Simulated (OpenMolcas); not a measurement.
# Au⁵⁺ among point charges: CASSCF and CASPT2 levels and susceptibility, part 2 of 2

Aim: the splitting of the states of Au⁵⁺ in the field of 4 point charges, its lowest levels with spin-orbit coupling and its magnetic susceptibility.

OpenMolcas 26.06; ANO-RCC-VDZP, DKH2, active space 6 electrons in 5 orbitals (5d), orbitals: per spin and parity. Surroundings: 4 point charges of -2 e arranged as a square (D4h), 1.8 Å from the ion. Earlier steps stand in the parts before.

## (6) RASSI: spin-orbit coupling between the states

a.inp reads:

```
&RASSI
NrOfJobIphs=3 5 45 50
1 2 3 4 5
1 2 3 4 5 6 7 8 9 10 11 12 13 14 15 16 17 18 19 20 21 22 23 24 25 26 27
28 29 30 31 32 33 34 35 36 37 38 39 40 41 42 43 44 45
1 2 3 4 5 6 7 8 9 10 11 12 13 14 15 16 17 18 19 20 21 22 23 24 25 26 27
28 29 30 31 32 33 34 35 36 37 38 39 40 41 42 43 44 45 46 47 48 49 50
IphNames
JOB001
JOB002
JOB003
EJob
SpinOrbit
DIPRint=1.0
SOCoupling=1000.0
Subsets=2
Property=9
'ANGMOM' 1 'ANGMOM' 2 'ANGMOM' 3 'MLTPL  1' 1 'MLTPL  1' 2 'MLTPL  1' 3
'AMFI' 1 'AMFI' 2 'AMFI' 3
SOProperty=3
'ANGMOM' 1 'ANGMOM' 2 'ANGMOM' 3
```

Log:

```text
SPIN-FREE ENERGIES:
  (Shifted by EMIN (a.u.) =     -18999.5097918776)

 SF State       Relative EMIN(au)   Rel lowest level(eV)    D:o, cm**(-1)      L_eff

     1             0.0000000000        0.0000000000              0.0000         2.0
     2             0.0239043447        0.6504703561           5246.3972         2.0
     3             0.0239043447        0.6504703561           5246.3972         2.0
     6             0.0482545836        1.3130741134          10590.6570         3.7
     7             0.0519648498        1.4140355978          11404.9662         3.8
     8             0.0519648498        1.4140355978          11404.9662         3.8
     9             0.0700372011        1.9058093307          15371.3889         4.0
    10             0.0893203647        2.4305309427          19603.5541         3.7
    11             0.0911178566        2.4794431895          19998.0580         3.9
    12             0.0911178566        2.4794431895          19998.0580         3.9
     4             0.0940446998        2.5590866516          20640.4258         2.0
    13             0.0953109629        2.5935434243          20918.3384         3.7
    14             0.0953109629        2.5935434243          20918.3384         3.7
    15             0.1031227562        2.8061131494          22632.8289         4.7
    51             0.1078047605        2.9335169770          23660.4101         3.3
    52             0.1115784042        3.0362030547          24488.6291         3.8
    53             0.1140854397        3.1044229655          25038.8598         3.9
    54             0.1140854397        3.1044229655          25038.8598         3.9
    16             0.1197355162        3.2581693799          26278.9083         3.7
    55             0.1201380660        3.2691233168          26367.2577         5.1
    17             0.1205610146        3.2806323347          26460.0842         3.8
    56             0.1271872992        3.4609427231          27914.3856         5.6
    18             0.1283272246        3.4919616740          28164.5703         3.5
    19             0.1302286604        3.5437023781          28581.8872         4.0
    20             0.1302286604        3.5437023781          28581.8872         4.0
    21             0.1321107969        3.5949179228          28994.9685         3.7
    22             0.1321107969        3.5949179228          28994.9685         3.7
    23             0.1335260455        3.6334287991          29305.5796         4.3
    57             0.1371351432        3.7316373506          30097.6850         5.1
    58             0.1371351432        3.7316373506          30097.6850         5.1
    59             0.1414658591        3.8494821325          31048.1673         5.0
     5             0.1423694083        3.8740689585          31246.4734         2.0
    60             0.1534085399        4.1744590325          33669.2827         4.5
    24             0.1535925429        4.1794660082          33709.6667         2.4
    25             0.1535925429        4.1794660082          33709.6667         2.4
    61             0.1562976515        4.2530757646          34303.3694         4.6
    62             0.1562976515        4.2530757646          34303.3694         4.6
    26             0.1616606688        4.3990108982          35480.4157         3.1
    63             0.1632418702        4.4420375811          35827.4493         3.9
    64             0.1679067680        4.5689759184          36851.2760         4.9
Eigenvalues of complex Hamiltonian:
   -----------------------------------
  (Shifted by EMIN (a.u.) =     -18999.5097918776)

 SO State       Relative EMIN(au)   Rel lowest level(eV)    D:o, cm**(-1)     J-value

     1            -0.0599326232        0.0000000000              0.0000         3.7
     2            -0.0555659254        0.1188239008            958.3794         3.7
     3            -0.0555659254        0.1188239008            958.3794         3.7
     4            -0.0494059606        0.2864450807           2310.3354         3.4
     5            -0.0394137067        0.5583481618           4503.3816         3.3
     6            -0.0238602564        0.9815791042           7916.9694         2.7
     7            -0.0238602564        0.9815791042           7916.9694         2.7
     8            -0.0210821071        1.0571763988           8526.7027         1.6
     9            -0.0173234469        1.1594547541           9351.6333         1.9
    10            -0.0018551640        1.5803681728          12746.5289         2.7
    11            -0.0018551640        1.5803681728          12746.5289         2.7
    12            -0.0006383609        1.6134790742          13013.5864         2.8
    13             0.0080856369        1.8508711478          14928.2826         2.7
    14             0.0126606298        1.9753630454          15932.3774         2.2
    15             0.0126606298        1.9753630455          15932.3774         2.2
    16             0.0162974039        2.0743247111          16730.5571         2.5
    17             0.0187610494        2.1413639185          17271.2648         3.5
    18             0.0220090098        2.2297454245          17984.1097         3.3
    19             0.0220090098        2.2297454245          17984.1097         3.3
    20             0.0254067662        2.3222030870          18729.8310         3.3
    21             0.0261896003        2.3435050866          18901.6432         3.1
    22             0.0343579418        2.5657769817          20694.3870         2.0
    23             0.0382568331        2.6718712214          21550.0947         3.5
    24             0.0382568331        2.6718712212          21550.0947         3.5
    25             0.0385438840        2.6796822729          21613.0951         2.3
    26             0.0387480117        2.6852368706          21657.8960         1.7
    27             0.0424774016        2.7867187400          22476.4024         2.7
    28             0.0424774016        2.7867187402          22476.4024         2.7
    29             0.0544947422        3.1137272369          25113.9038         3.2
    30             0.0550486826        3.1288007227          25235.4797         3.4
    31             0.0616977172        3.3097301712          26694.7741         3.7
    32             0.0631981032        3.3505577541          27024.0708         2.9
    33             0.0631981032        3.3505577542          27024.0708         2.9
    34             0.0659782462        3.4262092985          27634.2416         2.7
    35             0.0659782462        3.4262092982          27634.2416         2.7
    36             0.0685224422        3.4954403979          28192.6281         2.6
    37             0.0696762162        3.5268361895          28445.8522         3.9
    38             0.0730156509        3.6177068374          29178.7734         2.5
    39             0.0765587315        3.7141189710          29956.3897         2.1
    40             0.0805549689        3.8228621297          30833.4625         2.5
    41             0.0810068424        3.8351582354          30932.6373         3.8
Weights of the five most important spin-orbit-free states for each spin-orbit state.

 SO State  Total energy (au)           Spin-free states, spin, and weights
 -------------------------------------------------------------------------------------------------------
    1        -0.059933       1 2.0  0.4728    9 1.0  0.1018    7 1.0  0.0642    8 1.0  0.0642    2 2.0  0.0615
    2        -0.055566       1 2.0  0.4151    3 2.0  0.1920    7 1.0  0.0806    9 1.0  0.0725    6 1.0  0.0612
    3        -0.055566       1 2.0  0.4151    2 2.0  0.1920    8 1.0  0.0806    9 1.0  0.0725    6 1.0  0.0612
    4        -0.049406       1 2.0  0.1918    2 2.0  0.1755    3 2.0  0.1755    6 1.0  0.1482    8 1.0  0.0732
    5        -0.039414       1 2.0  0.3340    2 2.0  0.2123    3 2.0  0.2123   10 1.0  0.0517   16 1.0  0.0300
    6        -0.023860       2 2.0  0.3888    3 2.0  0.2649    6 1.0  0.0977    1 2.0  0.0454   16 1.0  0.0410
    7        -0.023860       3 2.0  0.3888    2 2.0  0.2649    6 1.0  0.0977    1 2.0  0.0454   16 1.0  0.0410
    8        -0.021082       1 2.0  0.3920   51 0.0  0.0940   14 1.0  0.0575   13 1.0  0.0575    2 2.0  0.0499
    9        -0.017323       1 2.0  0.6191    6 1.0  0.0546   13 1.0  0.0541   14 1.0  0.0541   17 1.0  0.0221
   10        -0.001855       3 2.0  0.3627    1 2.0  0.2697    6 1.0  0.1129   10 1.0  0.0799   14 1.0  0.0343
   11        -0.001855       2 2.0  0.3627    1 2.0  0.2697    6 1.0  0.1129   10 1.0  0.0799   13 1.0  0.0343
   12        -0.000638       3 2.0  0.2515    2 2.0  0.2515    7 1.0  0.0698    8 1.0  0.0698    9 1.0  0.0587
```

Time for these steps: 30 s (1 thread, shared host).

States without spin-orbit coupling:

```csv
state,degeneracy,E (cm-1),free-ion L (%)
5A1,1,0,D (100)
5E,2,5246,D (100)
3B2,1,10591,G (40)
3E,2,11405,G (31)
3A2,1,15371,H (44)
3B1,1,19604,G (42)
3E,2,19998,H (37)
5B2,1,20640,D (100)
3E,2,20918,H (41)
3A1,1,22633,H (70)
1B2,1,23660,D (51)
1A1,1,24489,G (56)
1E,2,25039,G (47)
3B1,1,26279,F (47)
1B1,1,26367,I (60)
3B2,1,26460,F (45)
1B2,1,27914,I (82)
3A1,1,28165,G (72)
3E,2,28582,H (50)
3E,2,28995,F (41)
3A2,1,29306,H (64)
1E,2,30098,I (59)
1A1,1,31048,I (59)
5B1,1,31246,D (100)
```

With spin-orbit coupling:

```
E (cm-1)  Degeneracy  Label  2S+1               g
     0.0           1     A1     5                
   958.4           2      E     5  0.00 0.00 2.70
    2310           1     B1     5                
    4503           1     B2     5                
    7917           2      E     5  0.00 0.00 8.25
    8527           1     B2     5                
    9352           1     B1     5                
   12747           2      E     5  0.00 0.00 1.97
   13014           1     A1     5                
   14928           1     A2     5                
   15932           2      E     5  0.00 0.00 3.15
   16731           1     A1     5                
   17271           1     B1     3                
   17984           2      E     5  0.00 0.00 1.45
   18730           1     A2     3                
   18902           1     B2     3                
   20694           1     A1     3                
   21550           2      E     3  0.00 0.00 4.34
   21613           1     B2     5                
   21658           1     A2     5                
   22476           2      E     3  0.00 0.00 0.64
   25114           1     B1     3                
   25235           1     A1     3                
   26695           1     A2     3
```

The table of states holds 24 of 76 computed; the rest, higher up, is left out. Principal g values are given for doublets only; a zero marks a field direction without first-order Zeeman splitting.

Powder χT (cm³ K/mol): 0.01 at 2 K, 0.03 at 5 K, 0.06 at 10 K, 0.12 at 20 K, 0.30 at 50 K, 0.61 at 100 K, 0.91 at 150 K, 1.21 at 200 K, 1.50 at 250 K, 1.78 at 300 K.

Orbitals of the lowest block (energies include the constant potential of the surroundings):

```csv
shell,space,energy (hartree),mean occupation,⟨r²⟩ (bohr²)
1s,inactive,-2976.2094,2.000,0.000362
2s,inactive,-531.3302,2.000,0.00591
2p,inactive,-461.8440,6.000,0.00497
3s,inactive,-128.1243,2.000,0.0385
3p,inactive,-107.4944,6.000,0.0394
3d,inactive,-84.2803,10.000,0.0330
4s,inactive,-29.3448,2.000,0.187
4p,inactive,-22.4218,6.000,0.212
4d,inactive,-13.7045,10.000,0.242
4f,inactive,-4.0441,14.000,0.294
5s,inactive,-4.8668,2.000,0.979
5p,inactive,-2.8709,6.000,1.24
5d,RAS2,,6.000,2.08
```

## (7) CASPT2: IPEA 0.25, imaginary shift 0.1 (closed shells correlated: 5s 5p)

a.inp reads:

```
>>> COPY JOB001 $Project.JobIph
&CASPT2
Multistate=5 1 2 3 4 5
NoMult
Frozen=14 16
IPEA=0.25
Imaginary=0.1
MaxIter=60
WThr=0.0 0.3 0.05
PrWF=0.5
NoMix
>>> COPY JOB002 $Project.JobIph
&CASPT2
Multistate=45 1 2 3 4 5 6 7 8 9 10 11 12 13 14 15 16 17 18 19 20 21 22
23 24 25 26 27 28 29 30 31 32 33 34 35 36 37 38 39 40 41 42 43 44 45
NoMult
Frozen=14 16
IPEA=0.25
Imaginary=0.1
MaxIter=60
WThr=0.0 0.3 0.05
PrWF=0.5
NoMix
>>> COPY JOB003 $Project.JobIph
&CASPT2
Multistate=50 1 2 3 4 5 6 7 8 9 10 11 12 13 14 15 16 17 18 19 20 21 22
23 24 25 26 27 28 29 30 31 32 33 34 35 36 37 38 39 40 41 42 43 44 45 46
47 48 49 50
NoMult
Frozen=14 16
IPEA=0.25
Imaginary=0.1
MaxIter=60
WThr=0.0 0.3 0.05
PrWF=0.5
NoMix
```

Run with:

```bash
$ OMP_NUM_THREADS=1 MOLCAS_MEM=1689 MOLCAS_PROJECT=a pymolcas a.inp > a.log
```

Log, cut to the lines that bear on the results:

```text
[...]
      Active orbitals                            5   0
[...]
      E2 (Variational):          -0.1788809628
      Total energy:          -18999.6886728404
[...]
::    CASPT2 Root  1     Total energy: -18999.68867284
::    CASPT2 Root  2     Total energy: -18999.66298263
[...]
::    CASPT2 Root 27     Total energy: -18999.45076218
::    CASPT2 Root 28     Total energy: -18999.45079229
::    CASPT2 Root 29     Total energy: -18999.45079229
::    CASPT2 Root 30     Total energy: -18999.42555577
```

This run took 8 s in all on 1 thread, shared host.

SS-CASPT2: lowest energy less the reference's lowest, -0.1789 hartree; reference weights 0.958 to 0.967.

States without spin-orbit coupling:

```csv
state,degeneracy,E (cm-1),free-ion L (%)
5A1,1,0,D (100)
5E,2,5638,D (100)
3B2,1,9482,G (40)
3E,2,9726,G (31)
3A2,1,14468,H (44)
3E,2,18413,H (37)
3B1,1,18791,G (42)
3E,2,19464,H (41)
1B2,1,20565,D (51)
1A1,1,21169,G (56)
5B2,1,21307,D (100)
3A1,1,21830,H (70)
1E,2,22037,G (47)
3B1,1,24529,F (47)
3B2,1,24801,F (45)
1B1,1,24942,I (60)
3A1,1,26464,G (72)
1B2,1,26470,I (82)
3E,2,27636,H (50)
3E,2,27830,F (41)
3A2,1,28408,H (64)
1E,2,28773,I (59)
1A1,1,29709,I (59)
3E,2,31541,P (60)
```

With spin-orbit coupling:

```tsv
E (cm-1)	Degeneracy	Label	2S+1	g
0	1	A1	5	
1070	2	E	5	0.00 0.00 2.57
2350	1	B1	5	
4910	1	B2	5	
8190	1	B2	5	
8380	2	E	5	0.00 0.00 7.80
9410	1	B1	5	
12980	1	A1	5	
12990	2	E	5	0.00 0.00 1.55
15160	1	A2	5	
16250	1	A1	5	
16290	2	E	5	0.00 0.00 2.75
17040	1	B1	3	
18060	2	E	3	0.00 0.00 1.57
18180	1	B2	3	
18200	1	A2	3	
20510	2	E	3	0.00 0.00 4.26
20600	1	A1	3	
21450	1	B2	5	
22030	1	A2	5	
22110	2	E	3	0.00 0.00 0.26
24430	1	B1	3	
24640	1	A1	3	
26130	1	A2	3
```

Powder χT (cm³ K/mol): 0.01 at 2 K, 0.03 at 5 K, 0.05 at 10 K, 0.10 at 20 K, 0.26 at 50 K, 0.52 at 100 K, 0.78 at 150 K, 1.03 at 200 K, 1.29 at 250 K, 1.53 at 300 K.

## (8) The methods side by side

A. CASSCF
B. SS-CASPT2, IPEA 0.25, imaginary shift 0.1 (closed shells correlated: 5s 5p)

```csv
method,ground state,first state of that spin (cm-1),first gap with spin-orbit (cm-1),χT at 300 K
A,5A1,5E 5246,958.4,1.78
B,5A1,5E 5638,1075.0,1.53
```

## (9) Outcome

What follows sums up all 2 parts.

| quantity | value |
| --- | --- |
| method | SS-CASPT2, IPEA 0.25, imaginary shift 0.1 (closed shells correlated: 5s 5p) |
| spin-free ground state | 5A1, 1-fold in its orbital part |
| first state of the same spin within the active space | 5E at 5640 cm⁻¹ |
| lowest level | 1-fold A1 |
| next level | 1075.0 cm⁻¹ |
| χT at 300 K | 1.53 cm³ K/mol |
| effective moment at 300 K | 3.50 μB |

Cost by method:

```csv
method,time of its own steps,time with the reference
A. CASSCF,30 s,30 s
"B. SS-CASPT2, IPEA 0.25, imaginary shift 0.1, +5s 5p",8 s,38 s
```

Times are of one thread on a shared host.

What this shows: The spin-free ground state (5A1) comes to 100 % from free-ion D terms and keeps the highest spin of the shell. χT at 300 K is 1.53, against 3.01 cm³ K/mol for the spin alone, so spin-orbit coupling lowers it. An active space of the d shell alone favours high spin; real ions in strong fields can be low spin. The field of point charges can differ much from that of real complexes. With metal d orbitals alone active, the gaps between spin states are rough; where two lie within a few thousand cm-1, their order is open. Point charges carry no covalency, so the field is a model and not that of real ligands.
